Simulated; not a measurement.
Crystal: CrBr2.

```
Br Cr
1.0
     3.74467   -1.83106    0.00000
     3.74467    1.83106    0.00000
    -0.72685    0.00000    6.46595
Br Cr
2 1
Direct
  0.35423 0.35423 0.76677
  0.64577 0.64577 0.23323
  0.00000 0.00000 0.00000
```

The cell is a database's computed one.

| Quantity | Value |
| --- | --- |
| Program | unnamed code |
| Task | relaxation of cell and atoms |
| Functional | RPBE |
| Dispersion | D3(BJ) |
| Potentials or basis | built-in PAW |
| Cutoff | 420 eV (not typed: the program's choice for these potentials) |
| k mesh | 8 × 8 × 4 |
| Occupations | fermi-dirac, width 0.05 eV |
| Spin | collinear spin, ferromagnetic start |
| Starting moments | [0.0, 0.0, 3.0] μB |

At the start: volume 29.56 Å³/atom.

Where does the relaxation end?

It ends after 18 steps and the volume is 20.63 Å³/atom (-30.2 %); space group P-3m1 (No. 164, to 0.05 Å); moment 4.00 μB per cell.

Step by step:
```csv
step,energy change (eV),largest force (eV/Å),volume (Å³)
1,0.0000,0.5797,88.67
2,-0.3042,0.2776,80.67
3,-0.4731,0.2916,74.00
4,-0.5987,0.2146,67.67
5,-0.6388,0.2041,65.46
6,-0.6653,0.1421,63.94
7,-0.6796,0.5933,61.56
8,-0.6798,0.1715,62.69
9,-0.6846,0.1345,62.33
10,-0.6863,0.1143,62.12
11,-0.6878,0.0922,61.88
12,-0.6886,0.0494,62.00
13,-0.6887,0.0899,61.79
14,-0.6891,0.0108,61.92
15,-0.6892,0.0112,61.90
16,-0.6892,0.0131,61.89
17,-0.6892,0.0009,61.89
18,-0.6855,0.0009,61.89
```

Final structure:
```yaml
crystal:
  lattice:
    - [3.03384, -1.75613, 0.16085]
    - [3.03384, 1.75613, 0.16085]
    - [-0.31114, 0.00000, 5.79214]
  atoms:
    - { symbol: Br, position: [0.33328, 0.33328, 0.73448] }
    - { symbol: Br, position: [0.66672, 0.66672, 0.26552] }
    - { symbol: Cr, position: [0.00000, 0.00000, 0.00000] }
```

Caveat: the volume moved by over 15 %; the plane-wave basis is chosen anew once the cell has moved, so the energies of steps on either side of that aren't comparable; the PAW data sets come from PBE, with cores solved anew for the run's functional, which leaves a small shift of forces and pressure.

Cost: the RPBE+D3(BJ) cell relaxation behind this (3 atoms in its input) took 3 min of wall time on 2 threads of Arm Neoverse V2, with a peak memory of 0.51 GiB. Command: `dft run input.yaml --threads 2 --pin off --max-ram 5632MiB --backend cpu --events-out ev --progress --plain --runs-dir out`. The host was shared with other jobs. The program was a development build.
